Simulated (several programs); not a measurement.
What each method gives for TeSe (P1)

TeSe (P1) from a database structure, relaxed with r2SCAN+rVV10 in the unnamed code, was computed with several methods. Space group P1 (No. 1), triclinic; conventional cell a = 4.315 Å, b = 4.365 Å, c = 10.983 Å, α = 89.1°, β = 89.5°, γ = 61.1°, 30.19 Å³ an atom. Spin-unpolarised throughout; all numbers are computed.

```
Te Se
1.0
     4.31477    0.01019   -0.00284
     2.09827    3.82735   -0.01065
     0.10853    0.17415   10.98128
Te Se
3 3
Direct
  0.98889 0.73296 0.99680
  0.25682 0.00219 0.17576
  0.25289 0.00981 0.66090
  0.75690 0.23988 0.34250
  0.75767 0.23243 0.82744
  0.98683 0.78273 0.49651
```

Gaps and times are for a single point on this cell; volume and bulk modulus come from each method's own relaxation or energy curve at fixed shape, which is too stiff where a cell has free coordinates or axes. Times are rough, from shared hosts (Arm Neoverse V1; Arm Neoverse V2), and each method has its own mesh and cell size. A double dagger marks a value from a curve with shape and coordinates held. PM6 (MOPAC), PM7 (MOPAC), GFN1-xTB (tblite) treat a cluster of cells at its zone centre, which samples few k points: where these miss a band edge, the gap comes out too large for that reason alone. Gaps from k meshes are read at a limited set of points (mesh, symmetry points, PBE's band edges), so each method's own least gap may be somewhat smaller. Force fields have no electrons; where one was fitted to this phase, its volume and modulus reflect the fit. xTB and the PM methods were fitted mostly to molecules, and can miss a solid's gap by electronvolts. Minimal bases can be far off for gaps. Times of the plane-wave rungs are withheld (a dash), since they come from other jobs, hosts and meshes; the meshes of hybrids and Hartree-Fock don't converge their gaps to the digits shown. Curves at held shape can't give the bulk modulus of a layered or molecular crystal, so none is listed. GLLB-SC's gap includes the derivative discontinuity. d marks a direct gap, i an indirect one (no mark: not told apart), a dash a value that wasn't computed or didn't pass its checks.

```csv
method,kind,gap (eV),own volume (Å³/atom),bulk modulus (GPa),atoms computed,processor time
PBE-D3(BJ),semilocal,–,27.96,–,6,–
r2SCAN+rVV10,semilocal,–,30.19,–,6,–
PBE-D4,semilocal,–,27.92,–,6,–
CdTeZnSeHgS0.sw (LAMMPS),force field,–,–,–,6,–
CdTeSe.bop.table (LAMMPS),force field,–,–,–,6,–
PM7 (MOPAC),semi-empirical,4.36,–,–,cluster,–
GFN1-xTB (tblite),tight binding,1.20,–,–,cluster,–
PM6 (MOPAC),semi-empirical,2.90,–,–,cluster,–
PBE/SZV (CP2K),small basis,0.74 d,–,–,6,–
"light PBE (260 eV, its own mesh)",light plane-wave,0.68 i,–,–,6,12 s
PBE/DZVP (CP2K),small basis,0.68 i,31.76‡,–,6,–
GLLB-SC (GPAW),model potential,1.19,–,–,6,–
PBE,semilocal,0.68 i,–,–,6,–
LDA,semilocal,0.61 i,–,–,6,–
r2SCAN,semilocal,0.87 i,–,–,6,–
LC-ωPBE,hybrid,5.53 i,–,–,6,–
PBE0,hybrid,1.72 d,–,–,6,–
HSE06,hybrid,1.24 i,–,–,6,–
```

Against HSE06 (1.24 eV) the nearest gap at the points sampled is that of GFN1-xTB (tblite) (-0.04 eV) and the farthest that of LC-ωPBE (+4.29 eV). HSE06 is only a yardstick of convenience, and nearness to it can be luck.

Runs without a result: CdTeSe.bop.table (LAMMPS) (relaxation), CdTeZnSeHgS0.sw (LAMMPS) (relaxation), GFN2-xTB (tblite) (single point).

No spin-orbit coupling is included; it can move band edges with weight on the heavy atoms by tenths of an eV.
